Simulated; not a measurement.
# ScZn12: one candidate structure, part 2 of 3

Aim: relax ScZn12 from this start, structure reported for this formula (I4/mmm, No. 139), and see where it ends.

DFT PBE, scalar-relativistic, plane waves, PAW. Earlier steps stand in the parts before.

**3. A loose first relaxation**

input.yaml, as its differences from that of step 2:

```diff
@@ -32 +32,6 @@
   eigenvalues: true
+relax:
+  adjacent_minimum: "off"
+  f_tol: 0.04
+  max_steps: 70
+  cell: { stress_tol: 0.4 }
```

Run with:

```sh
$ dft run input.yaml --threads 1 --pin off --max-ram 2560MiB --backend cpu --events-out ev --progress --plain --runs-dir out
```

Log:

```text
Warning: RAYON_NUM_THREADS=1 ignored (pool sized by the plan → 1); use --threads N
Engine: dft, aarch64-unknown-linux-gnu
Pseudopotentials: kind: paw
Pseudopotential: Sc, paw, valence charge 11, recommended cutoff 420 eV (normal), Sc.paw
Pseudopotential: Zn, paw, valence charge 12, recommended cutoff 420 eV (normal), Zn.paw
Functional definition: PBE
  parameter kappa = 0.804
  parameter beta = 0.06672455060314922
  exchange = pbe_x(kappa = kappa, mu = beta*pi^2/3)
  correlation = pbe_c(beta = beta)
Crystal: 13 atoms, lattice volume = 199.655 Å³
Basis set: ecut = 420 eV, 3877 PW (Γ), exchange–correlation on 96×96×96 points (8 copies of the dense FFT grid, shifted against one another)
Bands: 93, of which v1, the nominal top of the filled ones, is band 78 counted from 1 (77 counted from 0)
Symmetry: 16 space group operations
Space group: I4/mmm (ITA 139), of the structure as read, at distance tolerance 5.8e-5 Å
k-points: 13 of 64
Non-local potential: Sc, projectors of the file, l = 0: 3, l = 1: 2, l = 2: 3, l = 3: 1
Non-local potential: Zn, projectors of the file, l = 0: 2, l = 1: 2, l = 2: 3, l = 3: 1
PAW form: soft (Blöchl's): semilocal exchange-correlation on the pseudo side does not see the compensation charge
PAW one-centre angular grid: Sc, 590 points (default); XC on 64 Gauss nodes
PAW one-centre angular grid: Zn, 590 points (default); XC on 64 Gauss nodes
Initial density: superposition of atomic densities (neutral atoms: chi_scale 0, normalization atom), corrected by the library's trained network
Initial wavefunctions: pseudopotential atomic-orbital guess
Functional: x = pbe(κ = 0.804, μ = 0.2195149727645171), c = pbe(β = 0.06672455060314922)
SCF iter   1: F=—  HF=-41965.726142 eV  |F-HF|=—  |Δ(HF+E_count)|=         —  Δρ=1.55e-3  dr2=9.27e-3  ethr=1.77e-3  ⟨swp⟩=7.2  Hψ=5344  notcnv=0  defer=11
preconditioner: auto → Kerker (q_TF=auto, 2.616 Å⁻¹)  [metal: Δε(μ)=0.080 eV  Ē_g=10.661 eV  σ=0.100 eV  W_gap=0.39  n_scr=54 (ndim 8)  ℏωp=32.5 eV  f_vac=0.000  D(μ)=1.77/eV (n_scr^D=4)]
SCF iter   2: F=—  HF=-41965.724797 eV  |F-HF|=—  |Δ(HF+E_count)|=   1.34e-3  Δρ=1.02e-3  dr2=4.60e-3  ethr=5.98e-6  ⟨swp⟩=1.4  Hψ=1449  notcnv=0  defer=11
SCF iter   3: F=—  HF=-41965.724389 eV  |F-HF|=—  |Δ(HF+E_count)|=   4.08e-4  Δρ=6.39e-4  dr2=4.86e-4  ethr=2.97e-6  ⟨swp⟩=2.0  Hψ=2050  notcnv=0  defer=11
SCF iter   4: F=—  HF=-41965.724072 eV  |F-HF|=—  |Δ(HF+E_count)|=   3.17e-4  Δρ=1.73e-4  dr2=1.11e-4  ethr=3.14e-7  ⟨swp⟩=2.0  Hψ=2052  notcnv=0  defer=11
SCF iter   5: F=—  HF=-41965.724069 eV  |F-HF|=—  |Δ(HF+E_count)|=   2.63e-6  Δρ=6.07e-5  dr2=1.87e-5  ethr=7.15e-8  ⟨swp⟩=2.0  Hψ=2104  notcnv=0  defer=11
SCF iter   6: F=—  HF=-41965.724015 eV  |F-HF|=—  |Δ(HF+E_count)|=   5.43e-5  Δρ=2.28e-5  dr2=2.21e-6  ethr=1.20e-8  ⟨swp⟩=2.9  Hψ=2145  notcnv=0  defer=11
SCF iter   7: F=—  HF=-41965.724015 eV  |F-HF|=—  |Δ(HF+E_count)|=   3.43e-7  Δρ=2.06e-5  dr2=6.18e-7  ethr=1.42e-9  ⟨swp⟩=2.0  Hψ=2059  notcnv=0  defer=11
SCF iter   8: F=-41965.724014 eV  HF=-41965.724014 eV  |F-HF|=2.47e-8  |Δ(HF+E_count)|=   3.32e-7  Δρ=3.76e-6  dr2=4.68e-8  ethr=6.45e-11  ⟨swp⟩=8.2  Hψ=6707  notcnv=0
SCF 1 converged in 8 iterations: F = -41965.724014 eV  dr2 = 4.68e-8
relax step   1: F+E_penalty+E_count = -41965.72401434 eV  Δ(F+E_penalty+E_count) = +0.000e0 eV  max|allowed force component| = 7.112e-1 eV/Å  Δτ_max = 0.0000 Å  P = +0.686 GPa  Ω = 199.655 Å³  (8 SCF iters, dr2 threshold 1.00e-7 eV, accepted)
Crystal: 13 atoms, lattice volume = 199.378 Å³
Basis set: ecut = 420 eV, 3901 PW (Γ), exchange–correlation on 96×96×96 points (8 copies of the dense FFT grid, shifted against one another)
Initial density: handed on by an earlier stage of this run
Initial wavefunctions: those handed on with the density
iter 1 solved again at ethr=8.99e-6 eV; its pass at ethr=3.10e-3 eV (dr2=1.39e-2 eV) is discarded
SCF iter   1: F=—  HF=-41965.932895 eV  |F-HF|=—  |Δ(HF+E_count)|=         —  Δρ=2.08e-3  dr2=1.37e-2  ethr=8.99e-6  ⟨swp⟩=2.5  Hψ=6465  notcnv=0
preconditioner: auto → Kerker (q_TF=auto, 2.616 Å⁻¹)  [metal: Δε(μ)=0.094 eV  Ē_g=10.644 eV  σ=0.100 eV  W_gap=0.45  n_scr=62 (ndim 8)  ℏωp=32.5 eV  f_vac=0.000  D(μ)=1.68/eV (n_scr^D=4)]
SCF iter   2: F=—  HF=-41965.931599 eV  |F-HF|=—  |Δ(HF+E_count)|=   1.30e-3  Δρ=1.19e-3  dr2=5.44e-3  ethr=8.83e-6  ⟨swp⟩=1.0  Hψ=1209  notcnv=0
SCF iter   3: F=—  HF=-41965.931137 eV  |F-HF|=—  |Δ(HF+E_count)|=   4.61e-4  Δρ=5.49e-4  dr2=5.47e-4  ethr=3.51e-6  ⟨swp⟩=2.3  Hψ=2051  notcnv=0
SCF iter   4: F=—  HF=-41965.930841 eV  |F-HF|=—  |Δ(HF+E_count)|=   2.97e-4  Δρ=1.76e-4  dr2=8.53e-5  ethr=3.53e-7  ⟨swp⟩=2.0  Hψ=2138  notcnv=0
SCF iter   5: F=—  HF=-41965.930829 eV  |F-HF|=—  |Δ(HF+E_count)|=   1.21e-5  Δρ=3.29e-5  dr2=4.24e-6  ethr=5.50e-8  ⟨swp⟩=2.0  Hψ=2216  notcnv=0
SCF iter   6: F=-41965.930827 eV  HF=-41965.930829 eV  |F-HF|=1.27e-6  |Δ(HF+E_count)|=   1.04e-7  Δρ=1.85e-5  dr2=9.11e-7  ethr=8.39e-10  ⟨swp⟩=7.0  Hψ=5696  notcnv=0
SCF 2 converged in 6 iterations: F = -41965.930827 eV  dr2 = 9.11e-7
relax step   2: F+E_penalty+E_count = -41965.93082737 eV  Δ(F+E_penalty+E_count) = -2.068e-1 eV  max|allowed force component| = 3.049e-1 eV/Å  Δτ_max = 0.0504 Å  P = +0.456 GPa  Ω = 199.378 Å³  energy of the carried Pulay correction = +1.796e-4 eV  (6 SCF iters, dr2 threshold 1.30e-6 eV, accepted)
Crystal: 13 atoms, lattice volume = 199.866 Å³
iter 1 solved again at ethr=3.32e-6 eV; its pass at ethr=3.10e-3 eV (dr2=5.15e-3 eV) is discarded
SCF iter   1: F=—  HF=-41965.967966 eV  |F-HF|=—  |Δ(HF+E_count)|=         —  Δρ=1.32e-3  dr2=3.92e-3  ethr=3.32e-6  ⟨swp⟩=2.5  Hψ=6276  notcnv=0
preconditioner: auto → Resta (q_TF=auto, 2.615 Å⁻¹)  ε∞=10.3  [insulator: Δε(μ)=0.215 eV  Ē_g=10.646 eV  σ=0.100 eV  W_gap=0.63  n_scr=62 (ndim 8)  ℏωp=32.5 eV  f_vac=0.000  D(μ)=1.48/eV (n_scr^D=4)  ε∞_Penn≈10.3]
SCF iter   2: F=—  HF=-41965.967505 eV  |F-HF|=—  |Δ(HF+E_count)|=   4.61e-4  Δρ=7.06e-4  dr2=1.33e-3  ethr=2.53e-6  ⟨swp⟩=1.0  Hψ=1209  notcnv=0
SCF iter   3: F=—  HF=-41965.967413 eV  |F-HF|=—  |Δ(HF+E_count)|=   9.20e-5  Δρ=2.81e-4  dr2=9.27e-5  ethr=8.59e-7  ⟨swp⟩=2.0  Hψ=1901  notcnv=0
SCF iter   4: F=—  HF=-41965.967303 eV  |F-HF|=—  |Δ(HF+E_count)|=   1.10e-4  Δρ=9.19e-5  dr2=1.14e-5  ethr=5.98e-8  ⟨swp⟩=2.0  Hψ=2143  notcnv=0
iter 5 did not close the SCF: its close was put off for the readings that it lacked (scf_convergence_deferred on its scf_iter line)
SCF iter   5: F=-41965.967304 eV  HF=-41965.967304 eV  |F-HF|=9.42e-8  |Δ(HF+E_count)|=   9.60e-7  Δρ=1.55e-5  dr2=4.42e-7  ethr=7.35e-9  ⟨swp⟩=2.0  Hψ=2216  notcnv=0
SCF iter   6: F=-41965.967304 eV  HF=-41965.967304 eV  |F-HF|=2.90e-8  |Δ(HF+E_count)|=   6.88e-8  Δρ=7.31e-6  dr2=7.98e-8  ethr=2.85e-10  ⟨swp⟩=3.1  Hψ=4721  notcnv=0
SCF 3 converged in 6 iterations: F = -41965.967304 eV  dr2 = 7.98e-8
relax step   3: F+E_penalty+E_count = -41965.96730406 eV  Δ(F+E_penalty+E_count) = -3.648e-2 eV  max|allowed force component| = 5.449e-2 eV/Å  Δτ_max = 0.0340 Å  P = +0.198 GPa  Ω = 199.866 Å³  energy of the carried Pulay correction = -1.373e-4 eV  (6 SCF iters, dr2 threshold 1.30e-6 eV, accepted)
Crystal: 13 atoms, lattice volume = 200.826 Å³
Basis set: ecut = 420 eV, 3909 PW (Γ), exchange–correlation on 96×96×96 points (8 copies of the dense FFT grid, shifted against one another)
iter 1 solved again at ethr=1.00e-6 eV; its pass at ethr=3.10e-3 eV (dr2=1.55e-3 eV) is discarded
SCF iter   1: F=—  HF=-41965.968293 eV  |F-HF|=—  |Δ(HF+E_count)|=         —  Δρ=7.05e-4  dr2=1.26e-3  ethr=1.00e-6  ⟨swp⟩=2.0  Hψ=5135  notcnv=0
preconditioner: auto → Resta (q_TF=auto, 2.613 Å⁻¹)  ε∞=10.3  [insulator: Δε(μ)=0.206 eV  Ē_g=10.635 eV  σ=0.100 eV  W_gap=0.62  n_scr=62 (ndim 8)  ℏωp=32.4 eV  f_vac=0.000  D(μ)=1.48/eV (n_scr^D=4)  ε∞_Penn≈10.3]
SCF iter   2: F=—  HF=-41965.968088 eV  |F-HF|=—  |Δ(HF+E_count)|=   2.05e-4  Δρ=2.14e-4  dr2=2.10e-4  ethr=8.10e-7  ⟨swp⟩=3.0  Hψ=2356  notcnv=0
SCF iter   3: F=—  HF=-41965.968041 eV  |F-HF|=—  |Δ(HF+E_count)|=   4.73e-5  Δρ=1.56e-4  dr2=6.41e-5  ethr=1.35e-7  ⟨swp⟩=2.6  Hψ=2256  notcnv=0
SCF iter   4: F=—  HF=-41965.967974 eV  |F-HF|=—  |Δ(HF+E_count)|=   6.65e-5  Δρ=3.65e-5  dr2=1.57e-6  ethr=4.14e-8  ⟨swp⟩=2.1  Hψ=2103  notcnv=0
iter 5 did not close the SCF: its close was put off for the readings that it lacked (scf_convergence_deferred on its scf_iter line)
SCF iter   5: F=-41965.967975 eV  HF=-41965.967975 eV  |F-HF|=6.98e-8  |Δ(HF+E_count)|=   1.11e-6  Δρ=6.27e-6  dr2=8.64e-8  ethr=1.02e-9  ⟨swp⟩=2.0  Hψ=2215  notcnv=0
SCF iter   6: F=-41965.967975 eV  HF=-41965.967975 eV  |F-HF|=7.39e-8  |Δ(HF+E_count)|=   5.49e-9  Δρ=5.29e-6  dr2=3.45e-8  ethr=5.57e-11  ⟨swp⟩=2.8  Hψ=4919  notcnv=0
SCF 4 converged in 6 iterations: F = -41965.967975 eV  dr2 = 3.45e-8
relax step   4: F+E_penalty+E_count = -41965.96797533 eV  Δ(F+E_penalty+E_count) = -6.713e-4 eV  max|allowed force component| = 3.850e-3 eV/Å  Δτ_max = 0.0079 Å  P = -0.222 GPa  Ω = 200.826 Å³  energy of the carried Pulay correction = -7.574e-4 eV  (6 SCF iters, dr2 threshold 1.86e-7 eV, accepted)
Basis set: ecut = 420 eV, 3909 PW (Γ), exchange–correlation on 90×90×90 points (8 copies of the dense FFT grid, shifted against one another)
Initial wavefunctions: pseudopotential atomic-orbital guess (no wavefunctions were taken with the density)
iter 1 solved again at ethr=7.71e-8 eV; its pass at ethr=3.10e-3 eV (dr2=1.19e-4 eV) is discarded
SCF iter   1: F=—  HF=-41965.967570 eV  |F-HF|=—  |Δ(HF+E_count)|=         —  Δρ=3.52e-4  dr2=5.58e-6  ethr=7.71e-8  ⟨swp⟩=3.0  Hψ=8008  notcnv=0
preconditioner: auto → Resta (q_TF=auto, 2.613 Å⁻¹)  ε∞=10.3  [insulator: Δε(μ)=0.209 eV  Ē_g=10.624 eV  σ=0.100 eV  W_gap=0.62  n_scr=62 (ndim 8)  ℏωp=32.4 eV  f_vac=0.000  D(μ)=1.48/eV (n_scr^D=4)  ε∞_Penn≈10.3]
SCF iter   2: F=—  HF=-41965.968220 eV  |F-HF|=—  |Δ(HF+E_count)|=   6.49e-4  Δρ=1.79e-4  dr2=1.50e-6  ethr=3.60e-9  ⟨swp⟩=1.5  Hψ=1216  notcnv=0
SCF iter   3: F=—  HF=-41965.968450 eV  |F-HF|=—  |Δ(HF+E_count)|=   2.30e-4  Δρ=1.11e-5  dr2=9.15e-8  ethr=9.71e-10  ⟨swp⟩=2.3  Hψ=2011  notcnv=0
iter 4 did not close the SCF: its close was put off for the readings that it lacked (scf_convergence_deferred on its scf_iter line)
SCF iter   4: F=-41965.968450 eV  HF=-41965.968450 eV  |F-HF|=6.04e-10  |Δ(HF+E_count)|=   1.66e-7  Δρ=9.44e-7  dr2=8.72e-10  ethr=5.90e-11  ⟨swp⟩=2.0  Hψ=2161  notcnv=0
iter 5 did not close the SCF: its close was put off for the readings that it lacked (scf_convergence_deferred on its scf_iter line)
SCF iter   5: F=-41965.968450 eV  HF=-41965.968450 eV  |F-HF|=8.00e-11  |Δ(HF+E_count)|=   1.19e-9  Δρ=2.38e-7  dr2=5.30e-11  ethr=1.00e-12  ⟨swp⟩=2.2  Hψ=2158  notcnv=0
SCF iter   6: F=-41965.968450 eV  HF=-41965.968450 eV  |F-HF|=7.28e-12  |Δ(HF+E_count)|=  1.02e-10  Δρ=1.82e-7  dr2=3.89e-11  ethr=1.00e-12  ⟨swp⟩=2.7  Hψ=3596  notcnv=0
SCF 5 converged in 6 iterations: F = -41965.968450 eV  dr2 = 3.89e-11
relax step   5: F+E_penalty+E_count = -41965.96844996 eV  Δ(F+E_penalty+E_count) = -4.746e-4 eV  max|allowed force component| = 3.767e-3 eV/Å  Δτ_max = 0.0000 Å  P = -0.228 GPa  Ω = 200.826 Å³  stress off target by 2.72e-1 GPa  SCF on the basis re-selected at this cell (its energy is not comparable with the rows above)  (6 SCF iters)
basis re-selected at this cell: Δ(F+E_penalty+E_count) = -4.746e-4 eV, ΔP = -0.006 GPa vs the last step (what re-selecting the basis moved, of the pressure what is left beyond the Pulay correction that the steps carried, after the strain that the cell walked since its last selection, with what the two solves' SCF thresholds leave and, on support functions, any second-order correction that the steps lacked; it is no measure of the basis error at this ecutwfc). The dense FFT grid was sized anew with the basis: this SCF ran on 45×45×45 points, the steps before it on 48×48×48, so part of this shift can come from that change (see relax.cell in the input reference). This SCF's stress stands 2.72e-1 GPa from its target on what of the cell is left free (relax.cell.stress_tol is 4.00e-1 GPa) and its largest allowed force component is 3.77e-3 eV/Å (relax.f_tol is 4.00e-2 eV/Å): within both
SCF converged after 6 iterations
Free energy (F): -41965.968450 eV
Harris-Foulkes:  -41965.968450 eV  (|F-HF|=7.28e-12)
Internal energy: -41965.961050 eV  (E = F + TS)
E sigma→0 (E₀):  -41965.964750 eV
Entropy (-TS):   -0.007400 eV (-0.569 meV/atom)
Fermi energy:    11.144872 eV
--- Per-component energies (eV) ---
  E_band       = 455.452286
  E_kinetic    = 1835.016575
  E_local      = -19643.909510  (includes V_loc(G=0)·N_el)
  E_nonlocal   = 7401.004764
  E_hartree    = 8216.391968
  E_xc         = -1761.009611
  E_vxc        = -766.164577  (∫ρ·V_xc dr)
  E_paw        = -22845.153815  (= ΣΔE_a)
  E_vpaw       = -4803.275370  (= ΣTr[D̂ρ^β])
  E_aug_tail   = -0.004385  (compensation charges beyond the density's cutoff)
  E_ewald      = -15168.297035
  E_smearing   = -0.007400  (= −TS)
  E_closure    = 0.000000  (closes the sum)
  Σ components = -41965.968450   (vs F -41965.968450, Δ=0.00e0)
--- Forces (eV/Å), atoms counted from 1 ---
  atom   1  Sc    -0.00000000     0.00000000    -0.00000000
  atom   2  Zn     0.00000000     0.00000000    -0.00000000
  atom   3  Zn     0.00000000     0.00000000     0.00000000
  atom   4  Zn     0.00000000     0.00000000     0.00000000
  atom   5  Zn     0.00000000    -0.00000000    -0.00000000
  atom   6  Zn     0.00376697     0.00000000     0.00000000
  atom   7  Zn    -0.00000000     0.00376697     0.00000000
  atom   8  Zn    -0.00376697     0.00000000     0.00000000
  atom   9  Zn     0.00000000    -0.00376697     0.00000000
  atom  10  Zn    -0.00041903     0.00000000     0.00000000
  atom  11  Zn     0.00000000    -0.00041903    -0.00000000
  atom  12  Zn     0.00041903    -0.00000000     0.00000000
  atom  13  Zn     0.00000000     0.00041903     0.00000000
  max |Σ_I F_I| component: 4.34e-19 eV/Å
--- Stress (GPa, compression-positive) ---
       -0.272243      -0.000000      -0.000000
       -0.000000      -0.272243      -0.000000
        0.000000      -0.000000      -0.140322
  P = ⅓ Tr σ = -0.2283 GPa (-2.283 kbar)
--- Band table (eV; the first three rows and the last of 13) ---
  k-point 0: bands = ["-38.8721", "-17.5061", "-17.4723", "-17.4723", "0.8195", "2.5070", "2.6850", "2.7075", "2.9661", "2.9722", "2.9722", "2.9872", "3.0059", "3.0946", "3.1945", "3.2042", "3.2042", "3.2064", "3.2153", "3.2153", "3.3363", "3.4291", "3.4303", "3.4303", "3.4329", "3.4905", "3.4905", "3.5242", "3.5488", "3.5506", "3.6354", "3.6354", "3.6524", "3.6643", "3.6643", "3.7390", "3.7390", "3.7731", "3.7867", "3.7981", "3.7981", "3.8082", "3.8195", "3.8423", "3.8862", "3.9308", "3.9507", "3.9507", "3.9976", "4.0199", "4.0199", "4.0412", "4.0851", "4.1338", "4.1458", "4.1458", "4.1519", "4.2243", "4.2243", "4.2920", "4.2920", "4.3342", "4.3571", "4.3571", "4.3707", "4.9762", "5.6944", "5.6944", "6.6429", "8.0344", "8.0344", "9.1549", "9.1929", "9.1929", "9.4126", "9.4977", "9.4977", "9.7579", "9.7882", "10.0886", "12.6061", "12.9013", "13.2108", "13.2108", "13.7122", "14.1880", "16.6502", "16.6634", "16.6634", "16.8754", "16.8972", "17.0121", "17.3339"]
  k-point 1: bands = ["-38.8721", "-17.5061", "-17.4724", "-17.4723", "1.0517", "2.4220", "2.5897", "2.6713", "2.9130", "2.9173", "2.9733", "2.9905", "3.0034", "3.0889", "3.1000", "3.1731", "3.2116", "3.2162", "3.2285", "3.2657", "3.2974", "3.3358", "3.3410", "3.4304", "3.4938", "3.4990", "3.5234", "3.5412", "3.5917", "3.5933", "3.6061", "3.6418", "3.6561", "3.6735", "3.7086", "3.7340", "3.7575", "3.7682", "3.7902", "3.7986", "3.8040", "3.8052", "3.8573", "3.8671", "3.8795", "3.9271", "3.9640", "3.9841", "4.0033", "4.0211", "4.0665", "4.0865", "4.0937", "4.1154", "4.1316", "4.1733", "4.2154", "4.2440", "4.2499", "4.2562", "4.2817", "4.2884", "4.2953", "4.3086", "4.3261", "4.3747", "5.8655", "5.8809", "7.4472", "7.4679", "8.1021", "8.3174", "8.4495", "8.7773", "8.8922", "10.1458", "10.4994", "10.5076", "10.8100", "11.3456", "12.8133", "13.1250", "13.3765", "13.6589", "13.7651", "13.7927", "14.4938", "14.6246", "14.9167", "15.7644", "16.1465", "16.4026", "17.2308"]
  k-point 2: bands = ["-38.8721", "-17.5061", "-17.4725", "-17.4723", "1.6297", "1.7556", "2.6741", "2.7394", "2.8135", "2.8364", "2.9612", "2.9955", "3.0196", "3.0533", "3.1223", "3.1300", "3.1642", "3.1648", "3.2054", "3.2380", "3.2484", "3.2978", "3.3054", "3.4881", "3.4887", "3.5356", "3.5693", "3.5824", "3.5939", "3.6037", "3.6247", "3.6474", "3.6838", "3.6986", "3.6991", "3.7321", "3.7408", "3.7458", "3.7503", "3.8201", "3.8211", "3.8289", "3.8659", "3.8891", "3.9027", "3.9320", "4.0004", "4.0227", "4.0306", "4.0394", "4.0998", "4.1164", "4.1390", "4.1410", "4.1580", "4.1615", "4.1738", "4.1865", "4.1973", "4.2112", "4.2330", "4.2361", "4.2451", "4.2697", "4.2853", "4.3297", "6.3474", "6.4839", "6.5664", "6.6343", "8.0176", "8.1521", "8.4435", "8.6969", "10.2382", "10.7381", "10.8281", "11.3319", "11.6739", "11.9191", "12.4360", "12.6337", "12.8451", "13.3214", "13.6344", "13.7034", "13.7700", "14.7563", "14.9146", "15.0614", "15.7778", "16.0333", "16.2399"]
  k-point 12: bands = ["-38.8721", "-17.5061", "-17.4725", "-17.4725", "1.9977", "1.9977", "2.6486", "2.6486", "2.8254", "2.9546", "2.9546", "2.9946", "2.9958", "3.1240", "3.1257", "3.1257", "3.2321", "3.2537", "3.2891", "3.2891", "3.2945", "3.2960", "3.2969", "3.4037", "3.4037", "3.4073", "3.4073", "3.5314", "3.5567", "3.5747", "3.5764", "3.6962", "3.6965", "3.7113", "3.7113", "3.7510", "3.7682", "3.7713", "3.7713", "3.8306", "3.8306", "3.8519", "3.8768", "3.9088", "3.9368", "3.9514", "3.9514", "3.9675", "3.9933", "3.9992", "4.0016", "4.0016", "4.0883", "4.0909", "4.1014", "4.1014", "4.1795", "4.2364", "4.2364", "4.2748", "4.2987", "4.2987", "4.3480", "4.3531", "4.3706", "4.3706", "4.3894", "4.4054", "7.3448", "7.3577", "8.6686", "10.1047", "10.1047", "10.3186", "10.3381", "10.4974", "10.8098", "11.7577", "11.7577", "11.9009", "12.4482", "12.4482", "12.9138", "12.9138", "13.1303", "13.3508", "13.3508", "13.4015", "13.6954", "14.6207", "14.7083", "15.1514", "16.1217"]
--- Relaxed structure (4 steps of the walk, 4 accepted, 1 SCFs on fresh bases) ---
  F+E_penalty+E_count = -41965.96844996 eV   max|allowed force component| = 3.767e-3 eV/Å   (the final SCF, on the basis selected at the relaxed cell)
  cell:  # Å, volume = 200.8257 Å³
    - [-4.362427667909558, 4.362427667909558, 2.6381705766018824]
    - [4.362427667909558, -4.362427667909558, 2.6381705766018824]
    - [4.362427667909558, 4.362427667909558, -2.6381705766018824]
  atoms:
    - { symbol: Sc, position: [1.2111664840738035e-19, 6.055832420369018e-20, 1.8167497261107056e-19] }
    - { symbol: Zn, position: [0.5, 0.5, 0.5] }
    - { symbol: Zn, position: [0.5, 0.0, 0.0] }
    - { symbol: Zn, position: [0.0, 0.0, 0.5] }
    - { symbol: Zn, position: [0.0, 0.5, 0.0] }
    - { symbol: Zn, position: [1.2111664840738023e-19, 0.35120824125324945, 0.35120824125324945] }
    - { symbol: Zn, position: [0.35120824125324945, 6.055832420369063e-20, 0.35120824125324945] }
    - { symbol: Zn, position: [1.2111664840738028e-19, 0.6487917587467507, 0.6487917587467507] }
    - { symbol: Zn, position: [0.6487917587467507, 6.055832420369041e-20, 0.6487917587467507] }
    - { symbol: Zn, position: [0.5, 0.286193849457561, 0.7861938494575609] }
    - { symbol: Zn, position: [0.286193849457561, 0.5, 0.7861938494575609] }
    - { symbol: Zn, position: [0.5000000000000001, 0.7138061505424391, 0.213806150542439] }
    - { symbol: Zn, position: [0.7138061505424391, 0.5000000000000001, 0.213806150542439] }
```

It took 77 s on 1 thread of Arm Neoverse V2, shared host; peak memory 0.58 GiB.

The steps of the relaxation:

| step | energy from step 1 (eV/cell) | largest force component (eV/Å) | pressure (GPa) | volume (Å³) |
| --- | --- | --- | --- | --- |
| 1 | 0.0000 | 0.7112 | 0.69 | 199.65 |
| 2 | -0.2068 | 0.3049 | 0.46 | 199.38 |
| 3 | -0.2433 | 0.0545 | 0.20 | 199.87 |
| 4 | -0.2440 | 0.0039 | -0.22 | 200.83 |
| 5 | -0.2444 | 0.0038 | -0.23 | 200.83 |

Step 1 is the start. Step 5 repeats the geometry before it on a plane-wave basis chosen anew for that cell, so its energy need not be comparable with the rows above.

Lengths and angles in the start's conventional setting:

|  | before | after | change |
| --- | --- | --- | --- |
| a (Å) | 8.814 | 8.725 | -1.0 % |
| b (Å) | 8.814 | 8.725 | -1.0 % |
| c (Å) | 5.140 | 5.276 | +2.7 % |
| volume (Å³/atom) | 15.36 | 15.45 | +0.6 % |
| shortest distance (Å) | 2.450 | 2.569 | +4.8 % |
| space group (0.01 Å) | I4/mmm | I4/mmm | same |

Forces and stress were held to the start's 16 operations: a distortion of lower symmetry was not tested.

(Continued in part 3 of 3.)
